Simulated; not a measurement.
# ScF3: how the settings move a single-point run

Question: which choices in the input matter for ScF3?

Computed with an electronic-structure code (reference: DFT, PBE, all-electron PAW with datasets made for the crystal, scalar-relativistic, unless a step's input says otherwise).

## (1) The starting structure

Symmetry: Pm-3m, No. 221, cubic system. Conventional cell: a = 4.012 Å, b = 4.012 Å, c = 4.012 Å, α = 90.00°, β = 90.00°, γ = 90.00°. Sc (site symmetry m-3m) is surrounded by 6 F at 2.01 Å. F (site symmetry 4/mmm) has 2 Sc at 2.01 Å as nearest neighbours.

As a file:

```
Sc F
1.0
     4.01245    0.00000    0.00000
     0.00000    4.01245    0.00000
     0.00000    0.00000    4.01245
Sc F
1 3
Direct
  0.00000 0.00000 0.00000
  0.50000 0.00000 0.00000
  0.00000 0.50000 0.00000
  0.00000 0.00000 0.50000
```

## (2) The reference run

input.yaml reads:

```yaml
crystal:
  lattice:
    - [4.01245, 0.0, 0.0]
    - [0.0, 4.01245, 0.0]
    - [0.0, 0.0, 4.01245]
  atoms:
    - { symbol: Sc, position: [0.0, 0.0, 0.0] }
    - { symbol: F, position: [0.5, 0.0, 0.0] }
    - { symbol: F, position: [0.0, 0.5, 0.0] }
    - { symbol: F, position: [0.0, 0.0, 0.5] }
kpoints:
  mp_grid: { grid: [6, 6, 6] }
  band_path:
    path:
      - [0.0, 0.0, 0.0]
      - [0.0, 0.5, 0.0]
      - [0.5, 0.5, 0.0]
      - [0.0, 0.0, 0.0]
      - [0.5, 0.5, 0.5]
      - [0.0, 0.5, 0.0]
      - [0.5, 0.5, 0.5]
      - [0.5, 0.5, 0.0]
    npoints: 8
scf:
  occupations: { method: fermi_dirac, width: 0.02 }
hamiltonian:
  xc: pbe
  pseudopotentials: { kind: all_electron, datasets: crystal }
output:
  forces: true
  stress: true
  eigenvalues: true
  efg: { contact_densities: true }
```

Started as:

```console
dft run input.yaml --threads 1 --pin off --max-ram 4096MiB --backend cpu --events-out ev --progress --plain --runs-dir out
```

The main lines of its log:

```text
[...]
Basis set: ecut = 400 eV, 1189 PW (Γ), exchange–correlation on 54×54×54 points (8 copies of the dense FFT grid, shifted against one another)
[...]
k-points: 20 of 216
[...]
SCF iter   1: F=—  HF=-28962.016771 eV  |F-HF|=—  |Δ(HF+E_count)|=         —  Δρ=1.29e-1  dr2=9.35e0  ethr=2.91e-2  ⟨swp⟩=2.0  Hψ=1818  notcnv=0
preconditioner: auto → Resta (q_TF=auto, 2.427 Å⁻¹)  ε∞=2.7  [insulator: Δε(μ)=9.670 eV  Ē_g=19.493 eV  σ=0.020 eV  W_gap=1.00  n_scr=18 (ndim 8)  ℏωp=25.3 eV  f_vac=0.151  D(μ)=0.00/eV (n_scr^D=0)  ε∞_Penn≈2.7]
[...]
SCF iter   2: F=—  HF=-28959.528028 eV  |F-HF|=—  |Δ(HF+E_count)|=    2.49e0  Δρ=4.09e-2  dr2=3.97e-1  ethr=1.23e-3  ⟨swp⟩=2.2  Hψ=1936  notcnv=0  defer=3
[...]
SCF iter   8: F=—  HF=-28959.445036 eV  |F-HF|=—  |Δ(HF+E_count)|=   3.41e-6  Δρ=1.01e-5  dr2=5.06e-8  ethr=1.65e-8  ⟨swp⟩=3.1  Hψ=873  notcnv=0  defer=2
SCF iter   9: F=-28959.445043 eV  HF=-28959.445043 eV  |F-HF|=9.53e-8  |Δ(HF+E_count)|=   6.52e-6  Δρ=1.86e-5  dr2=2.63e-8  ethr=1.58e-10  ⟨swp⟩=4.0  Hψ=1084  notcnv=0  defer=1
[...]
SCF converged after 9 iterations
Free energy (F): -28959.445045 eV
[...]
E sigma→0 (E₀):  -28959.445045 eV
[...]
Fermi energy:    3.087428 eV
[...]
  P = ⅓ Tr σ = 3.6782 GPa (36.782 kbar)
[...]
```

Run time: 19 s. Hardware: 1 thread of Arm Neoverse V1, shared host; peak memory 0.49 GiB.

## (3) Changing settings: n_extra_bands 1

Edit input.yaml of step 2 so:

```diff
@@ -25,2 +25,3 @@
   occupations: { method: fermi_dirac, width: 0.02 }
+  n_extra_bands: 1
 hamiltonian:
```

Started as:

```console
dft run input.yaml --threads 1 --pin off --max-ram 4096MiB --backend cpu --events-out ev --progress --plain --runs-dir out
```

The program printed:

```text
hamiltonian.pseudopotentials.datasets: crystal makes datasets for this crystal and solves the spheres of its atoms anew in each pass: cutoff 400.0 eV, the density's 1600.0 eV; for an error of 0.50 meV an atom under PBE, 2.0 meV for the cell; an energy difference from a run of another recipe may be off by several times the error for the cell, under r2SCAN by more, where some 0.1 meV an atom stays at smaller errors; F in spheres of 0.926 Å, 7 of its electrons in bands; Sc in spheres of 1.074 Å, 11 of its electrons in bands
scf.n_extra_bands = 1 over 16 filled bands (N_el = 32.0): the run solves 17 bands
Engine: dft
Pseudopotentials: kind: all_electron
Pseudopotential: Sc, paw, valence charge 11, recommended cutoff 400 eV (normal), Koelling and Harmon's equation, gaussian nucleus
Pseudopotential: F, paw, valence charge 7, recommended cutoff 400 eV (normal), Koelling and Harmon's equation, gaussian nucleus
Functional definition: PBE
  parameter kappa = 0.804
  parameter beta = 0.06672455060314922
  exchange = pbe_x(kappa = kappa, mu = beta*pi^2/3)
  correlation = pbe_c(beta = beta)
Crystal: 4 atoms, lattice volume = 64.599 Å³
Basis set: ecut = 400 eV, 1189 PW (Γ), exchange–correlation on 54×54×54 points (8 copies of the dense FFT grid, shifted against one another)
Bands: 17, of which v1, the nominal top of the filled ones, is band 16 counted from 1 (15 counted from 0)
Symmetry: 48 space group operations
Space group: Pm-3m (ITA 221), of the structure as read, at distance tolerance 4.0e-5 Å
k-points: 20 of 216
Non-local potential: Sc, projectors of the file, l = 0: 2, l = 1: 3, l = 2: 2
Non-local potential: F, projectors of the file, l = 0: 1, l = 1: 2
PAW form: soft (Blöchl's): semilocal exchange-correlation on the pseudo side does not see the compensation charge
PAW one-centre angular grid: Sc, 590 points (default); XC on its mesh's 1875 points in the sphere
PAW one-centre angular grid: F, 110 points (default); XC on its mesh's 1905 points in the sphere
Initial density: superposition of atomic densities (neutral atoms: chi_scale 0, normalization atom)
Initial wavefunctions: pseudopotential atomic-orbital guess
Functional: x = pbe(κ = 0.804, μ = 0.2195149727645171), c = pbe(β = 0.06672455060314922)
iter 1 solved again at ethr=2.92e-2 eV; its pass at ethr=1.00e-1 eV (dr2=9.33e0 eV) is discarded
SCF iter   1: F=—  HF=-28962.015594 eV  |F-HF|=—  |Δ(HF+E_count)|=         —  Δρ=1.30e-1  dr2=9.39e0  ethr=2.92e-2  ⟨swp⟩=2.0  Hψ=1559  notcnv=0
preconditioner: auto → Resta (q_TF=auto, 2.427 Å⁻¹)  ε∞=2.8  [insulator: Δε(μ)=9.670 eV  Ē_g=18.935 eV  σ=0.020 eV  W_gap=1.00  n_scr=18 (ndim 8)  ℏωp=25.3 eV  f_vac=0.151  D(μ)=0.00/eV (n_scr^D=0)  ε∞_Penn≈2.8]
iter 2 solved again at ethr=1.16e-3 eV; its pass at ethr=2.92e-2 eV (dr2=3.72e-1 eV) is discarded
SCF iter   2: F=—  HF=-28959.524633 eV  |F-HF|=—  |Δ(HF+E_count)|=    2.49e0  Δρ=4.01e-2  dr2=3.85e-1  ethr=1.16e-3  ⟨swp⟩=3.7  Hψ=1717  notcnv=0
SCF iter   3: F=—  HF=-28959.430102 eV  |F-HF|=—  |Δ(HF+E_count)|=   9.45e-2  Δρ=1.66e-2  dr2=1.57e-1  ethr=1.16e-3  ⟨swp⟩=3.0  Hψ=859  notcnv=0
SCF iter   4: F=—  HF=-28959.434731 eV  |F-HF|=—  |Δ(HF+E_count)|=   4.63e-3  Δρ=3.98e-3  dr2=8.15e-3  ethr=4.92e-4  ⟨swp⟩=3.0  Hψ=804  notcnv=0
SCF iter   5: F=—  HF=-28959.444588 eV  |F-HF|=—  |Δ(HF+E_count)|=   9.86e-3  Δρ=9.69e-4  dr2=9.50e-4  ethr=2.55e-5  ⟨swp⟩=3.5  Hψ=750  notcnv=0  defer=1
SCF iter   6: F=—  HF=-28959.445391 eV  |F-HF|=—  |Δ(HF+E_count)|=   8.03e-4  Δρ=2.52e-4  dr2=1.10e-4  ethr=2.97e-6  ⟨swp⟩=3.0  Hψ=838  notcnv=0  defer=2
SCF iter   7: F=—  HF=-28959.445486 eV  |F-HF|=—  |Δ(HF+E_count)|=   9.49e-5  Δρ=1.52e-4  dr2=9.77e-6  ethr=3.45e-7  ⟨swp⟩=3.5  Hψ=804  notcnv=0  defer=1
SCF iter   8: F=—  HF=-28959.445037 eV  |F-HF|=—  |Δ(HF+E_count)|=   4.49e-4  Δρ=5.78e-5  dr2=8.61e-7  ethr=3.05e-8  ⟨swp⟩=4.0  Hψ=1046  notcnv=0  defer=1
SCF iter   9: F=—  HF=-28959.445037 eV  |F-HF|=—  |Δ(HF+E_count)|=   9.63e-8  Δρ=2.33e-5  dr2=2.22e-7  ethr=2.69e-9  ⟨swp⟩=2.4  Hψ=673  notcnv=0
SCF iter  10: F=—  HF=-28959.445037 eV  |F-HF|=—  |Δ(HF+E_count)|=   5.78e-8  Δρ=2.83e-6  dr2=1.81e-9  ethr=6.95e-10  ⟨swp⟩=4.0  Hψ=932  notcnv=0  defer=1
SCF iter  11: F=-28959.445043 eV  HF=-28959.445043 eV  |F-HF|=9.77e-8  |Δ(HF+E_count)|=   5.80e-6  Δρ=1.69e-5  dr2=1.26e-8  ethr=5.64e-12  ⟨swp⟩=4.0  Hψ=1185  notcnv=0
SCF 1 converged in 11 iterations: F = -28959.445045 eV  dr2 = 1.26e-8
  Residual-converged pass: ⟨swp⟩=2.5  Hψ=399  notcnv=0  max |occ|·‖R‖ = 6.6e-6 eV (tolerance 6.7e-6 eV)  dr2=1.26e-8  dr2_onsite=2.95e-9  max |Δocc| = 0.0e0
NSCF: frozen V_eff on 57 k-points
SCF converged after 11 iterations
Free energy (F): -28959.445045 eV
Harris-Foulkes:  -28959.445045 eV  (|F-HF|=9.77e-8)
Internal energy: -28959.445045 eV  (E = F + TS)
E sigma→0 (E₀):  -28959.445045 eV
Past the cutoff: the bands carry plane waves up to 1.75 times it, of which those up to 1.5 times it add -0.000252 eV an atom, each by itself; the spheres take 0.000370 eV an atom off the energy for waves past 1.75 times it
By the cutoff:   a pressure is off by up to 0.008 GPa (1.2 times the spheres' own share and the shells' term, over an atom's volume, and 0.004 GPa: a bound that held against runs at twice the plane waves)
Past the cutoffs: a stress includes 0.0033 GPa for waves and charges beyond them, in addition to the slope of what the spheres take
In the spheres:  the bands' charges fall short by 5.7e-7 e at most (sound up to 1e-3)
Fermi energy:    3.090037 eV
--- Per-component energies (eV) ---
  The terms above E_closure are by the made datasets' own strengths, without shells solved beside the bands.
--- Forces (eV/Å), atoms counted from 1 ---
  atom   1  Sc    -0.00000000    -0.00000000    -0.00000000
  atom   2  F      0.00000000    -0.00000000     0.00000000
  atom   3  F      0.00000000     0.00000000     0.00000000
  atom   4  F      0.00000000    -0.00000000     0.00000000
  max |Σ_I F_I| component: 1.48e-29 eV/Å
--- Stress (GPa, compression-positive) ---
        3.678442       0.000000       0.000000
        0.000000       3.678442       0.000000
        0.000000       0.000000       3.678442
  P = ⅓ Tr σ = 3.6784 GPa (36.784 kbar)
--- PAW observables at the nuclei: V_zz in 10²¹ V/m², potentials from the cell's mean, atoms counted from 1 ---
  atom   1  Sc V_zz =    +0.000000   η = 0.0000   by run symmetry: forbidden
            electrostatic potential = -2362.375261 V   contact ρ = 48604.592534 e/Å³
  atom   2  F  V_zz =    +5.834279   η = 0.0000   by run symmetry: allowed
            electrostatic potential = -733.952562 V   contact ρ = 3127.704351 e/Å³
  atom   3  F  V_zz =    +5.834279   η = 0.0000   by run symmetry: allowed
            electrostatic potential = -733.952562 V   contact ρ = 3127.704351 e/Å³
  atom   4  F  V_zz =    +5.834279   η = 0.0000   by run symmetry: allowed
            electrostatic potential = -733.952562 V   contact ρ = 3127.704354 e/Å³
--- Band table (eV; the first three rows and the last of 20) ---
  k-point 0: bands = ["-46.0178", "-24.6806", "-24.6806", "-24.6806", "-20.1376", "-19.8790", "-19.8790", "-1.7969", "-1.7969", "-1.7969", "-0.6653", "-0.6653", "-0.6653", "-0.6156", "-0.6156", "-0.6156", "6.2526"]
  k-point 1: bands = ["-46.0166", "-24.7997", "-24.6795", "-24.6795", "-20.0825", "-19.8777", "-19.7087", "-2.0762", "-1.7651", "-1.7651", "-0.8911", "-0.7780", "-0.7780", "-0.6956", "-0.6296", "-0.6296", "6.2620"]
  k-point 2: bands = ["-46.0142", "-25.0144", "-24.6774", "-24.6774", "-20.0518", "-19.8752", "-19.3027", "-2.7576", "-1.6721", "-1.6721", "-1.2081", "-1.0495", "-1.0495", "-0.7552", "-0.6276", "-0.6276", "6.2811"]
  k-point 19: bands = ["-46.0036", "-25.1017", "-25.1017", "-25.1017", "-19.0857", "-19.0857", "-19.0857", "-3.1456", "-3.0684", "-3.0684", "-2.3143", "-2.3143", "-2.3143", "-0.0906", "-0.0906", "-0.0906", "7.8230"]
  guard bands above this table: 0 of the run's 17 bands, where the rule asks 2: the bands that hold charge and the lowest empty level above them stay in the table. A level can be missing at the table's top as with no guard band: raise scf.n_extra_bands
```

Run time: 17 s. Hardware: 1 thread of Arm Neoverse V1, shared host; peak memory 0.48 GiB.

The changed band count doesn't alter the result here (within 0.5 meV/atom). Cost: 11 SCF cycles against 9.

## (4) Comparison

| run | ending | energy change | pressure (GPa) | gap (eV) | force (eV/Å) | cycles | time |
| --- | --- | --- | --- | --- | --- | --- | --- |
| reference | converged | 0 | 3.7 | 6.34 | 0.00 | 9 | 19 s |
| 1: n_extra_bands 1 | converged | 0.0 meV/atom | 3.7 | 6.34 | 0.00 | 11 | 17 s |

Residual by cycle in the longest SCF loop of each run; runs are numbered as in the table. The quantity is the density residual dr2, in eV.

```
cycle  reference    run 1
    1       9.35     9.39
    2      0.397    0.385
    3      0.162    0.157
    4     0.0119  0.00815
    5     8.8e-4   9.5e-4
    6     8.4e-5   1.1e-4
    7     5.3e-6   9.8e-6
    8     5.1e-8   8.6e-7
    9     2.6e-8   2.2e-7
   10          -   1.8e-9
   11          -   1.3e-8
```

What this shows: The changed band count doesn't alter the result here (within 0.5 meV/atom). Cost: 11 SCF cycles against 9.

The gaps are Kohn-Sham values of a semilocal functional, not quasiparticle or optical gaps. Such gaps usually fall short of the measured ones.
